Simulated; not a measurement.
# Sb2O3 (Senarmontite): further runs on the relaxed cell, part 2 of 4

Aim: for Sb2O3 (Senarmontite), relax it again with other functionals.

DFT PBE+D3(BJ), scalar-relativistic, plane waves, PAW. The steps go on from the part before. Steps at another level of theory say so in their titles or inputs.

**3. Relaxing with PBE**

The input, input.yaml:

```yaml
crystal:
  lattice:
    - [0.0, 5.5590686622, 5.5590686622]
    - [5.5590686622, 0.0, 5.5590686622]
    - [5.5590686622, 5.5590686622, 0.0]
  atoms:
    - { symbol: Sb, position: [0.883181011, 0.883181011, 0.883181011] }
    - { symbol: Sb, position: [0.8995430331, 0.366818989, 0.366818989] }
    - { symbol: Sb, position: [0.883181011, 0.883181011, 0.3504569669] }
    - { symbol: Sb, position: [0.366818989, 0.8995430331, 0.366818989] }
    - { symbol: Sb, position: [0.3504569669, 0.883181011, 0.883181011] }
    - { symbol: Sb, position: [0.366818989, 0.366818989, 0.366818989] }
    - { symbol: Sb, position: [0.883181011, 0.3504569669, 0.883181011] }
    - { symbol: Sb, position: [0.366818989, 0.366818989, 0.8995430331] }
    - { symbol: O, position: [0.8093298268, 0.1906701732, 0.1906701732] }
    - { symbol: O, position: [0.4406701732, 0.0593298268, 0.4406701732] }
    - { symbol: O, position: [0.1906701732, 0.8093298268, 0.8093298268] }
    - { symbol: O, position: [0.0593298268, 0.4406701732, 0.0593298268] }
    - { symbol: O, position: [0.1906701732, 0.8093298268, 0.1906701732] }
    - { symbol: O, position: [0.4406701732, 0.4406701732, 0.0593298268] }
    - { symbol: O, position: [0.8093298268, 0.1906701732, 0.8093298268] }
    - { symbol: O, position: [0.0593298268, 0.0593298268, 0.4406701732] }
    - { symbol: O, position: [0.4406701732, 0.0593298268, 0.0593298268] }
    - { symbol: O, position: [0.1906701732, 0.1906701732, 0.8093298268] }
    - { symbol: O, position: [0.0593298268, 0.4406701732, 0.4406701732] }
    - { symbol: O, position: [0.8093298268, 0.8093298268, 0.1906701732] }
basis:
  ecutwfc: 420
kpoints:
  mp_grid: { grid: [4, 4, 4] }
hamiltonian:
  xc: pbe
scf:
  occupations: { method: gaussian, width: 0.02 }
output:
  forces: true
  stress: true
  eigenvalues: true
  write_density: true
  write_potential: true
  elf: true
  volumetric_format: npy
relax:
  adjacent_minimum: "off"
  f_tol: 0.005
  max_steps: 50
  cell: { stress_tol: 0.05 }
```

Launch:

```sh
> dft run input.yaml --threads 8 --pin off --max-ram 22528MiB --backend cpu --events-out ev --progress --plain --runs-dir out
```

The program printed:

```text
Warning: RAYON_NUM_THREADS=8 ignored (pool sized by the plan → 8); use --threads N
Engine: dft, aarch64-unknown-linux-gnu
Pseudopotentials: kind: paw
Pseudopotential: Sb, paw, valence charge 15, recommended cutoff 420 eV (normal), Sb.paw
Pseudopotential: O, paw, valence charge 6, recommended cutoff 420 eV (normal), O.paw
Functional definition: PBE
  parameter kappa = 0.804
  parameter beta = 0.06672455060314922
  exchange = pbe_x(kappa = kappa, mu = beta*pi^2/3)
  correlation = pbe_c(beta = beta)
Crystal: 20 atoms, lattice volume = 343.587 Å³
Basis set: ecut = 420 eV, 6735 PW (Γ), exchange–correlation on 108×108×108 points (8 copies of the dense FFT grid, shifted against one another)
Bands: 116, of which v1, the nominal top of the filled ones, is band 96 counted from 1 (95 counted from 0)
Symmetry: 48 space group operations
Space group: Fd-3m (ITA 227), of the structure as read, at distance tolerance 7.0e-5 Å
k-points: 8 of 64
Non-local potential: Sb, projectors of the file, l = 0: 2, l = 1: 2, l = 2: 2, l = 3: 2
Non-local potential: O, projectors of the file, l = 0: 2, l = 1: 2, l = 2: 1
PAW form: soft (Blöchl's): semilocal exchange-correlation on the pseudo side does not see the compensation charge
PAW one-centre angular grid: Sb, 590 points (default); XC on 64 Gauss nodes
PAW one-centre angular grid: O, 110 points (default); XC on 64 Gauss nodes
Initial density: superposition of atomic densities (neutral atoms: chi_scale 0, normalization atom), corrected by the library's trained network
Initial wavefunctions: pseudopotential atomic-orbital guess
Functional: x = pbe(κ = 0.804, μ = 0.2195149727645171), c = pbe(β = 0.06672455060314922)
SCF iter   1: F=—  HF=-58680.869295 eV  |F-HF|=—  |Δ(HF+E_count)|=         —  Δρ=2.88e-3  dr2=5.43e-2  ethr=1.77e-3  ⟨swp⟩=6.0  Hψ=3622  notcnv=0
preconditioner: auto → Resta (q_TF=auto, 2.476 Å⁻¹)  ε∞=2.8  [insulator: Δε(μ)=3.037 eV  Ē_g=20.834 eV  σ=0.020 eV  W_gap=1.00  n_scr=88 (ndim 8)  ℏωp=27.8 eV  f_vac=0.090  D(μ)=0.00/eV (n_scr^D=0)  ε∞_Penn≈2.8]
SCF iter   2: F=—  HF=-58680.858704 eV  |F-HF|=—  |Δ(HF+E_count)|=   1.06e-2  Δρ=1.18e-3  dr2=4.96e-3  ethr=2.83e-5  ⟨swp⟩=3.0  Hψ=2017  notcnv=0  defer=102
SCF iter   3: F=—  HF=-58680.861606 eV  |F-HF|=—  |Δ(HF+E_count)|=   2.90e-3  Δρ=5.27e-4  dr2=8.28e-4  ethr=2.59e-6  ⟨swp⟩=2.1  Hψ=1286  notcnv=0  defer=102
SCF iter   4: F=—  HF=-58680.862843 eV  |F-HF|=—  |Δ(HF+E_count)|=   1.24e-3  Δρ=2.66e-4  dr2=2.90e-4  ethr=4.31e-7  ⟨swp⟩=2.0  Hψ=1238  notcnv=0  defer=102
SCF iter   5: F=—  HF=-58680.863131 eV  |F-HF|=—  |Δ(HF+E_count)|=   2.88e-4  Δρ=8.28e-5  dr2=2.99e-5  ethr=1.51e-7  ⟨swp⟩=2.0  Hψ=1286  notcnv=0  defer=102
SCF iter   6: F=—  HF=-58680.863137 eV  |F-HF|=—  |Δ(HF+E_count)|=   5.88e-6  Δρ=2.59e-5  dr2=3.10e-6  ethr=1.56e-8  ⟨swp⟩=2.0  Hψ=1178  notcnv=0  defer=102
SCF iter   7: F=-58680.863147 eV  HF=-58680.863147 eV  |F-HF|=1.61e-7  |Δ(HF+E_count)|=   9.91e-6  Δρ=6.20e-6  dr2=9.98e-8  ethr=5.21e-11  ⟨swp⟩=13.6  Hψ=7617  notcnv=0
SCF 1 converged in 7 iterations: F = -58680.863147 eV  dr2 = 9.98e-8
relax step   1: F+E_penalty+E_count = -58680.86314702 eV  Δ(F+E_penalty+E_count) = +0.000e0 eV  max|allowed force component| = 1.133e-2 eV/Å  Δτ_max = 0.0000 Å  P = +2.122 GPa  Ω = 343.587 Å³  (7 SCF iters, dr2 threshold 1.00e-7 eV, accepted)
[... from here on, the SCF cycles and remarks between the steps are left out ...]
relax step   2: F+E_penalty+E_count = -58680.87478051 eV  Δ(F+E_penalty+E_count) = -1.163e-2 eV  max|allowed force component| = 1.745e-1 eV/Å  Δτ_max = 0.0902 Å  P = -1.555 GPa  Ω = 385.713 Å³  energy of the carried Pulay correction = -1.141e-1 eV  (7 SCF iters, dr2 threshold 2.00e-6 eV, accepted)
relax step   3: F+E_penalty+E_count = -58680.93915924 eV  Δ(F+E_penalty+E_count) = -6.438e-2 eV  max|allowed force component| = 1.016e-1 eV/Å  Δτ_max = 0.0278 Å  P = -0.412 GPa  Ω = 374.910 Å³  energy of the carried Pulay correction = -8.613e-2 eV  (6 SCF iters, dr2 threshold 2.00e-6 eV, accepted)
relax step   4: F+E_penalty+E_count = -58680.95194378 eV  Δ(F+E_penalty+E_count) = -1.278e-2 eV  max|allowed force component| = 4.528e-2 eV/Å  Δτ_max = 0.0093 Å  P = -0.308 GPa  Ω = 372.091 Å³  energy of the carried Pulay correction = -7.868e-2 eV  (6 SCF iters, dr2 threshold 6.45e-7 eV, accepted)
relax step   5: F+E_penalty+E_count = -58680.95232738 eV  Δ(F+E_penalty+E_count) = -3.836e-4 eV  max|allowed force component| = 6.473e-3 eV/Å  Δτ_max = 0.0048 Å  P = -0.000 GPa  Ω = 372.600 Å³  energy of the carried Pulay correction = -8.003e-2 eV  (6 SCF iters, dr2 threshold 2.37e-7 eV, accepted)
relax step   6: F+E_penalty+E_count = -58680.95296048 eV  Δ(F+E_penalty+E_count) = -6.331e-4 eV  max|allowed force component| = 4.605e-5 eV/Å  Δτ_max = 0.0009 Å  P = -0.001 GPa  Ω = 372.379 Å³  energy of the carried Pulay correction = -7.945e-2 eV  (6 SCF iters, dr2 threshold 2.62e-9 eV, accepted)
relax step   7: F+E_penalty+E_count = -58681.07178498 eV  Δ(F+E_penalty+E_count) = -1.188e-1 eV  max|allowed force component| = 3.260e-3 eV/Å  Δτ_max = 0.0000 Å  P = +0.474 GPa  Ω = 372.379 Å³  stress off target by 4.74e-1 GPa  SCF on the basis re-selected at this cell (its energy is not comparable with the rows above)  (6 SCF iters)
relax step   8: F+E_penalty+E_count = -58681.06325736 eV  Δ(F+E_penalty+E_count) = +8.528e-3 eV  max|allowed force component| = 2.427e-3 eV/Å  Δτ_max = 0.0197 Å  P = +0.142 GPa  Ω = 381.054 Å³  energy of the carried Pulay correction = -2.436e-2 eV  (6 SCF iters, dr2 threshold 5.63e-7 eV, accepted)
relax step   9: F+E_penalty+E_count = -58681.03592693 eV  Δ(F+E_penalty+E_count) = +2.733e-2 eV  max|allowed force component| = 9.946e-2 eV/Å  Δτ_max = 0.0099 Å  P = -0.672 GPa  Ω = 388.439 Å³  energy of the carried Pulay correction = -4.754e-2 eV  (7 SCF iters, dr2 threshold 5.04e-8 eV, rejected (line search))
relax step  10: F+E_penalty+E_count = -58681.05399903 eV  Δ(F+E_penalty+E_count) = +9.258e-3 eV  max|allowed force component| = 3.295e-3 eV/Å  Δτ_max = 0.0081 Å  P = +0.017 GPa  Ω = 384.643 Å³  energy of the carried Pulay correction = -3.533e-2 eV  (9 SCF iters, accepted)
relax step  11: F+E_penalty+E_count = -58681.09076256 eV  Δ(F+E_penalty+E_count) = -3.676e-2 eV  max|allowed force component| = 2.140e-3 eV/Å  Δτ_max = 0.0000 Å  P = +0.076 GPa  Ω = 384.643 Å³  stress off target by 7.55e-2 GPa  SCF on the basis re-selected at this cell (its energy is not comparable with the rows above)  (6 SCF iters)
relax step  12: F+E_penalty+E_count = -58681.08581106 eV  Δ(F+E_penalty+E_count) = +4.952e-3 eV  max|allowed force component| = 3.459e-4 eV/Å  Δτ_max = 0.0045 Å  P = +0.012 GPa  Ω = 386.753 Å³  energy of the carried Pulay correction = -5.518e-3 eV  (7 SCF iters, dr2 threshold 1.43e-8 eV, accepted)
relax step  13: F+E_penalty+E_count = -58681.09275912 eV  Δ(F+E_penalty+E_count) = -6.948e-3 eV  max|allowed force component| = 1.801e-4 eV/Å  Δτ_max = 0.0000 Å  P = +0.016 GPa  Ω = 386.753 Å³  stress off target by 1.62e-2 GPa  SCF on the basis re-selected at this cell (its energy is not comparable with the rows above)  (5 SCF iters)
basis re-selected at this cell: Δ(F+E_penalty+E_count) = -6.948e-3 eV, ΔP = +0.004 GPa vs the last step (what re-selecting the basis moved, of the pressure what is left beyond the Pulay correction that the steps carried, after the strain that the cell walked since its last selection, with what the two solves' SCF thresholds leave and, on support functions, any second-order correction that the steps lacked; it is no measure of the basis error at this ecutwfc). This SCF's stress stands 1.62e-2 GPa from its target on what of the cell is left free (relax.cell.stress_tol is 5.00e-2 GPa) and its largest allowed force component is 1.80e-4 eV/Å (relax.f_tol is 5.00e-3 eV/Å): within both
SCF converged after 5 iterations
Free energy (F): -58681.092759 eV
Harris-Foulkes:  -58681.092759 eV  (|F-HF|=1.53e-10)
Internal energy: -58681.092759 eV  (E = F + TS)
E sigma→0 (E₀):  -58681.092759 eV
Fermi energy:    6.917530 eV
--- Per-component energies (eV) ---
  E_band       = -1880.339665
  E_kinetic    = 3749.962007
  E_local      = -21819.133141  (includes V_loc(G=0)·N_el)
  E_nonlocal   = 3487.840263
  E_hartree    = 9494.724428
  E_xc         = -1987.219042
  E_vxc        = -1891.258485  (∫ρ·V_xc dr)
  E_paw        = -38508.202828  (= ΣΔE_a)
  E_vpaw       = -4397.227907  (= ΣTr[D̂ρ^β])
  E_aug_tail   = 0.028935  (compensation charges beyond the density's cutoff)
  E_ewald      = -13099.093382
  E_smearing   = -0.000000  (= −TS)
  E_closure    = -0.000000  (closes the sum)
  Σ components = -58681.092759   (vs F -58681.092759, Δ=0.00e0)
--- Forces (eV/Å), atoms counted from 1 ---
  atom   1  Sb     0.00014641     0.00014641     0.00014641
  atom   2  Sb    -0.00014641     0.00014641     0.00014641
  atom   3  Sb    -0.00014641    -0.00014641     0.00014641
  atom   4  Sb     0.00014641    -0.00014641     0.00014641
  atom   5  Sb     0.00014641    -0.00014641    -0.00014641
  atom   6  Sb    -0.00014641    -0.00014641    -0.00014641
  atom   7  Sb    -0.00014641     0.00014641    -0.00014641
  atom   8  Sb     0.00014641     0.00014641    -0.00014641
  atom   9  O     -0.00018012    -0.00000000    -0.00000000
  atom  10  O     -0.00000000    -0.00018012     0.00000000
  atom  11  O      0.00018012    -0.00000000    -0.00000000
  atom  12  O     -0.00000000     0.00018012     0.00000000
  atom  13  O     -0.00000000    -0.00018012    -0.00000000
  atom  14  O     -0.00000000     0.00000000    -0.00018012
  atom  15  O     -0.00000000     0.00018012    -0.00000000
  atom  16  O     -0.00000000     0.00000000     0.00018012
  atom  17  O      0.00018012     0.00000000     0.00000000
  atom  18  O      0.00000000    -0.00000000    -0.00018012
  atom  19  O     -0.00018012     0.00000000     0.00000000
  atom  20  O      0.00000000    -0.00000000     0.00018012
  max |Σ_I F_I| component: 8.16e-18 eV/Å
--- Stress (GPa, compression-positive) ---
        0.016207       0.000000      -0.000000
        0.000000       0.016207       0.000000
       -0.000000       0.000000       0.016207
  P = ⅓ Tr σ = 0.0162 GPa (0.162 kbar)
--- Band table (eV; the first three rows and the last of 8) ---
  k-point 0: bands = ["-22.6653", "-22.6653", "-22.6478", "-22.6478", "-22.6360", "-22.6360", "-22.6360", "-22.6291", "-22.6291", "-22.6291", "-22.5896", "-22.5896", "-22.5896", "-22.5822", "-22.5822", "-22.5822", "-22.5040", "-22.5040", "-22.5040", "-22.5006", "-22.5006", "-22.5006", "-22.4985", "-22.4985", "-22.4981", "-22.4981", "-22.4754", "-22.4754", "-22.4754", "-22.4742", "-22.4742", "-22.4742", "-22.4503", "-22.4432", "-22.4325", "-22.4325", "-22.4325", "-22.4302", "-22.4302", "-22.4302", "-12.9936", "-12.4574", "-11.7583", "-11.7583", "-11.7583", "-11.7581", "-11.7581", "-11.7581", "-11.3748", "-11.3748", "-11.0230", "-11.0230", "-3.0256", "-3.0256", "-3.0256", "-2.5679", "-2.5679", "-2.5679", "-0.5400", "0.7158", "0.7284", "0.7284", "0.7284", "0.7767", "1.3365", "1.3365", "1.3365", "2.2137", "2.2137", "2.2137", "2.4095", "2.4095", "2.4095", "2.9726", "3.6118", "3.6118", "3.6118", "3.7330", "3.7330", "3.8066", "3.8066", "3.8742", "3.8742", "3.8742", "4.4395", "4.4395", "4.4395", "4.8610", "4.8610", "4.8610", "4.9392", "4.9392", "4.9392", "5.0131", "5.0131", "5.0131", "8.6440", "8.6440", "8.6440", "8.7833", "8.7833", "10.0106", "10.0238", "10.5809", "10.5809", "10.9735", "10.9735", "10.9735", "12.4205", "12.4205", "12.4205", "12.6918", "12.6918", "12.6918", "12.7691", "12.7691"]
[... 3 lines left out ...]
--- Relaxed structure (10 steps of the walk, 9 accepted, 3 SCFs on fresh bases) ---
  F+E_penalty+E_count = -58681.09275912 eV   max|allowed force component| = 1.801e-4 eV/Å   (the final SCF, on the basis selected at the relaxed cell)
  cell:  # Å, volume = 386.7526 Å³
    - [3.917067150681742e-34, 5.7827500948705515, 5.7827500948705515]
    - [5.7827500948705515, 6.178138689492647e-34, 5.7827500948705515]
    - [5.7827500948705515, 5.7827500948705515, -6.528445417147474e-34]
  atoms:
    - { symbol: Sb, position: [0.8885512174411611, 0.8885512174411611, 0.8885512174411611] }
    - { symbol: Sb, position: [0.9156536523234834, 0.36144878255883894, 0.36144878255883883] }
    - { symbol: Sb, position: [0.8885512174411611, 0.8885512174411611, 0.33434634767651683] }
    - { symbol: Sb, position: [0.36144878255883894, 0.9156536523234834, 0.36144878255883883] }
    - { symbol: Sb, position: [0.33434634767651683, 0.8885512174411611, 0.8885512174411611] }
    - { symbol: Sb, position: [0.36144878255883894, 0.36144878255883894, 0.36144878255883894] }
    - { symbol: Sb, position: [0.8885512174411611, 0.33434634767651683, 0.8885512174411611] }
    - { symbol: Sb, position: [0.36144878255883894, 0.36144878255883894, 0.9156536523234834] }
    - { symbol: O, position: [0.8159317963960014, 0.18406820360399856, 0.18406820360399856] }
    - { symbol: O, position: [0.43406820360399856, 0.06593179639600144, 0.43406820360399856] }
    - { symbol: O, position: [0.18406820360399845, 0.8159317963960016, 0.8159317963960016] }
    - { symbol: O, position: [0.06593179639600147, 0.43406820360399856, 0.06593179639600144] }
    - { symbol: O, position: [0.18406820360399856, 0.8159317963960014, 0.18406820360399856] }
    - { symbol: O, position: [0.43406820360399856, 0.43406820360399856, 0.06593179639600144] }
    - { symbol: O, position: [0.8159317963960016, 0.18406820360399845, 0.8159317963960016] }
    - { symbol: O, position: [0.06593179639600147, 0.06593179639600147, 0.43406820360399856] }
    - { symbol: O, position: [0.43406820360399856, 0.06593179639600147, 0.06593179639600144] }
    - { symbol: O, position: [0.18406820360399856, 0.18406820360399856, 0.8159317963960014] }
    - { symbol: O, position: [0.06593179639600144, 0.43406820360399856, 0.43406820360399856] }
    - { symbol: O, position: [0.8159317963960016, 0.8159317963960016, 0.18406820360399845] }
```

It took 54 s on 8 threads of Arm Neoverse V1, shared host; peak memory 1.8 GiB.

The steps of the relaxation:

| step | energy from step 1 (eV/cell) | largest force component (eV/Å) | pressure (GPa) | volume (Å³) |
| --- | --- | --- | --- | --- |
| 1 | 0.0000 | 0.0113 | 2.12 | 343.59 |
| 2 | -0.0116 | 0.1745 | -1.55 | 385.71 |
| 3 | -0.0760 | 0.1016 | -0.41 | 374.91 |
| 4 | -0.0888 | 0.0453 | -0.31 | 372.09 |
| 5 | -0.0892 | 0.0065 | 0.00 | 372.60 |
| 6 | -0.0898 | 0.0000 | 0.00 | 372.38 |
| 7 | -0.2086 | 0.0033 | 0.47 | 372.38 |
| 8 | -0.2001 | 0.0024 | 0.14 | 381.05 |
| 9 | -0.1728 | 0.0995 | -0.67 | 388.44 |
| 10 | -0.1909 | 0.0033 | 0.02 | 384.64 |
| 11 | -0.2276 | 0.0021 | 0.08 | 384.64 |
| 12 | -0.2227 | 0.0003 | 0.01 | 386.75 |
| 13 | -0.2296 | 0.0002 | 0.02 | 386.75 |

Step 1 is the start. Steps 7, 11, 13 each repeat the geometry before them on a plane-wave basis chosen anew, so the energy can jump there without any move. Step 9 was tried and not accepted. The walk judges its steps with a correction for the finite basis (Pulay term) that this column leaves out, so accepted steps can climb here and lower ones be refused.

|  | before | after | change |
| --- | --- | --- | --- |
| a (Å) | 7.862 | 8.178 | +4.0 % |
| b (Å) | 7.862 | 8.178 | +4.0 % |
| c (Å) | 7.862 | 8.178 | +4.0 % |
| volume (Å³/atom) | 17.18 | 19.34 | +12.6 % |
| shortest distance (Å) | 2.012 | 2.007 | -0.2 % |
| space group (0.01 Å) | Fd-3m | Fd-3m | same |

The end holds layers, chains or molecules that no bond joins, and this functional has no dispersion term, so the space between them comes out too large.

Forces and stress were held to the start's 48 operations: a distortion of lower symmetry was not tested.

Density in a lattice plane of the grid's cell (edges 8.18 and 8.18 Å, at 0.066 of the third edge), which holds O.

Values in e/Å³, 12 rows by 12 columns:
```
0.06 0.14 0.54 0.43 0.11 0.10 0.22 0.12 0.08 0.32 0.61 0.20
0.10 0.08 0.46 0.99 0.32 0.06 0.03 0.02 0.05 0.23 0.91 0.61
0.11 0.04 0.09 0.30 0.26 0.09 0.02 0.01 0.02 0.07 0.23 0.32
0.06 0.03 0.03 0.05 0.08 0.06 0.02 0.01 0.01 0.02 0.05 0.08
0.23 0.09 0.03 0.06 0.21 0.16 0.04 0.01 0.01 0.01 0.02 0.12
2.42 1.94 0.18 0.12 1.06 3.31 0.44 0.04 0.02 0.02 0.03 0.22
1.73 6.77 1.06 0.23 0.65 5.96 3.31 0.16 0.06 0.09 0.06 0.10
0.15 0.94 0.76 0.37 0.40 0.65 1.06 0.21 0.08 0.26 0.32 0.11
0.07 0.06 0.11 0.18 0.37 0.23 0.12 0.06 0.05 0.30 0.99 0.43
0.12 0.03 0.02 0.11 0.76 1.06 0.18 0.03 0.03 0.09 0.46 0.54
0.09 0.04 0.03 0.06 0.94 6.77 1.94 0.09 0.03 0.04 0.08 0.14
0.06 0.09 0.12 0.07 0.15 1.73 2.42 0.23 0.06 0.11 0.10 0.06
```
Columns run along the first of these edges and rows up along the second, over one cell in 12 and 12 even steps from the bottom left corner. Atoms in the plane (fractional): O at (0.43, 0.43), O at (0.07, 0.43), O at (0.43, 0.07).

ELF in the same plane.

Values, 12 rows by 12 columns:
```
0.05 0.24 0.59 0.44 0.09 0.18 0.51 0.25 0.06 0.37 0.60 0.34
0.11 0.07 0.54 0.60 0.25 0.10 0.03 0.03 0.06 0.22 0.54 0.60
0.14 0.02 0.10 0.36 0.23 0.16 0.07 0.01 0.03 0.15 0.22 0.37
0.04 0.02 0.02 0.03 0.06 0.06 0.04 0.01 0.00 0.03 0.06 0.06
0.52 0.22 0.02 0.12 0.49 0.34 0.05 0.01 0.01 0.01 0.03 0.25
0.83 0.82 0.30 0.16 0.81 0.81 0.65 0.05 0.04 0.07 0.03 0.51
0.84 0.41 0.74 0.16 0.60 0.50 0.81 0.34 0.06 0.16 0.10 0.18
0.31 0.80 0.70 0.21 0.21 0.60 0.81 0.49 0.06 0.23 0.25 0.09
0.05 0.10 0.17 0.14 0.21 0.16 0.16 0.12 0.03 0.36 0.60 0.44
0.15 0.02 0.01 0.17 0.70 0.74 0.30 0.02 0.02 0.10 0.54 0.59
0.09 0.02 0.02 0.10 0.80 0.41 0.82 0.22 0.02 0.02 0.07 0.24
0.04 0.09 0.15 0.05 0.31 0.84 0.83 0.52 0.04 0.14 0.11 0.05
```
Columns run along the first of these edges and rows up along the second, over one cell in 12 and 12 even steps from the bottom left corner. Atoms in the plane (fractional): O at (0.43, 0.43), O at (0.07, 0.43), O at (0.43, 0.07).

Both are smooth fields of the valence electrons: close to the nuclei they are not physical.

Maxima of ELF outside the ion cores: 0.92 beside Sb, off the lines to its neighbours, 1.5 Å from Sb; 0.87 beside O, off the lines to its neighbours, 0.6 Å from O.

(Part 2 of 4 ends here.)
